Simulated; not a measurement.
## Molecular dynamics of BiRh

Input:

```yaml
accuracy: low
crystal:
  lattice:
    - [-2.067084, 3.580295, 5.686955]
    - [4.134169, 0.0, 5.686955]
    - [4.134169, 7.16059, 0.0]
  atoms:
    - { symbol: Bi, position: [0.28888156, 0.95866837, 0.16082451] }
    - { symbol: Bi, position: [0.20691024, 0.60405339, 0.04836578] }
    - { symbol: Rh, position: [0.20868707, 0.33787499, 0.90357861] }
    - { symbol: Rh, position: [-0.01547082, 0.06077179, -0.07072999] }
    - { symbol: Bi, position: [0.2713108, 1.03133417, 0.67739858] }
    - { symbol: Bi, position: [0.22073587, 0.63512697, 0.49959753] }
    - { symbol: Rh, position: [0.22683423, 0.25995989, 0.34392563] }
    - { symbol: Rh, position: [-0.07863292, 0.03001231, 0.54045561] }
    - { symbol: Bi, position: [0.77433681, 0.46376922, 0.45898119] }
    - { symbol: Bi, position: [0.68468993, 0.01247912, 0.30027453] }
    - { symbol: Rh, position: [0.78482577, 0.69139122, 0.11574079] }
    - { symbol: Rh, position: [0.55215527, 0.47105522, 0.23998392] }
    - { symbol: Bi, position: [0.79406347, 0.47110638, 0.91116804] }
    - { symbol: Bi, position: [0.64353922, 0.0441785, 0.86233486] }
    - { symbol: Rh, position: [0.72602968, 0.77739119, 0.64493533] }
    - { symbol: Rh, position: [0.44471862, 0.57487361, 0.71525946] }
basis:
  ecutwfc: 420.0
kpoints:
  mp_grid: { grid: [2, 2, 2] }
hamiltonian:
  xc: pbe
scf:
  occupations: { method: fermi_dirac, width: 0.17 }
  lower_state_search: "off"
md:
  timestep: 3
  n_steps: 269
  ensemble: nvt_langevin
  temperature: 1600.0
  initial_velocities: maxwell_boltzmann
  seed: 996026
  friction: 0.02
  temperature_schedule:
    - { n_steps: 202, end_temperature: 300.0 }
    - { n_steps: 67, end_temperature: 300.0 }
```

Command:

```bash
$ dft run input.yaml --threads 2 --pin off --max-ram 5120MiB --backend cpu --events-out ev --progress --plain --runs-dir out
```

It goes on from the last frame of an earlier run, with new velocities.

Output, in part (step lines):

```
md step     0: t =     0.00 fs  T =  1500.0 K (target 1600.0 K)  F+E_penalty+E_count = -150394.22992818 eV  E_kin = 3.102240 eV  (9 SCF iters)
md step     1: t =     3.00 fs  T =  1323.1 K (target 1596.8 K)  F+E_penalty+E_count = -150394.18568250 eV  E_kin = 2.736338 eV  (8 SCF iters)
md step     2: t =     6.00 fs  T =  1212.3 K (target 1590.3 K)  F+E_penalty+E_count = -150394.15523271 eV  E_kin = 2.507287 eV  (8 SCF iters)
md step     3: t =     9.00 fs  T =  1350.7 K (target 1583.9 K)  F+E_penalty+E_count = -150394.14636210 eV  E_kin = 2.793556 eV  (8 SCF iters)
md step     4: t =    12.00 fs  T =  1118.1 K (target 1577.5 K)  F+E_penalty+E_count = -150394.12970672 eV  E_kin = 2.312475 eV  (8 SCF iters)
md step     5: t =    15.00 fs  T =   973.1 K (target 1571.0 K)  F+E_penalty+E_count = -150394.11532719 eV  E_kin = 2.012522 eV  (6 SCF iters)
md step     6: t =    18.00 fs  T =  1063.4 K (target 1564.6 K)  F+E_penalty+E_count = -150394.13236897 eV  E_kin = 2.199218 eV  (6 SCF iters)
md step     7: t =    21.00 fs  T =  1272.2 K (target 1558.2 K)  F+E_penalty+E_count = -150394.12716336 eV  E_kin = 2.631181 eV  (7 SCF iters)
[... lines left out ...]
md step   268: t =   804.00 fs  T =   326.7 K (target 300.0 K)  F+E_penalty+E_count = -150397.86695624 eV  E_kin = 0.675713 eV  (6 SCF iters)
md step   269: t =   807.00 fs  T =   334.4 K (target 300.0 K)  F+E_penalty+E_count = -150397.85463020 eV  E_kin = 0.691517 eV  (7 SCF iters)
```

The steps, from the saved trajectory:

```tsv
time (fs)	T (K)	potential energy less start (eV)
0	1500	0.000
27	1624	0.138
54	1695	-0.054
81	1636	-0.710
108	2031	-0.922
135	1449	-0.611
162	1217	-0.606
189	945	-0.892
216	931	-1.230
243	1319	-1.676
270	930	-1.396
297	963	-1.764
324	1226	-2.123
351	922	-2.267
378	869	-2.057
405	932	-2.252
432	967	-2.280
459	807	-2.386
486	639	-2.624
513	423	-2.647
540	556	-2.782
567	588	-2.964
594	541	-3.016
621	596	-3.253
648	536	-3.385
675	351	-3.375
702	398	-3.512
729	356	-3.706
756	336	-3.761
783	371	-3.712
```

All steps were run. The schedule's set-point averaged 409 K over the second half and the system 538 K, so it lags behind the ramp. A run of 0.81 ps of so small a system gives no equilibrium averages. Limits of this set-up: coarse k mesh, low accuracy level.

Mean squared displacements from the first frame to the last, about the centre of mass: Bi 0.12 Å², Rh 0.21 Å².

Last frame:

```xyz
16
Lattice="-2.0671 3.5803 5.6870 4.1342 0.0000 5.6870 4.1342 7.1606 0.0000" Properties=species:S:1:pos:R:3
Bi 4.207 2.332 7.275
Bi 2.184 1.102 4.556
Rh 4.137 7.077 3.200
Rh 0.140 -0.018 0.303
Bi 6.373 5.936 7.482
Bi 4.347 4.674 4.772
Rh 2.116 3.457 3.252
Rh 2.272 3.404 0.377
Bi 2.159 5.872 7.414
Bi 0.079 4.770 4.460
Rh 2.163 3.517 8.839
Rh 2.211 3.557 5.989
Bi 4.265 9.473 7.393
Bi 2.272 8.325 4.710
Rh 4.198 7.158 8.866
Rh 4.288 7.045 6.029
```

Run time: 34 min on 2 threads of AMD EPYC 7R13 Processor (Zen 3), on a shared host, peak memory 1.3 GiB.
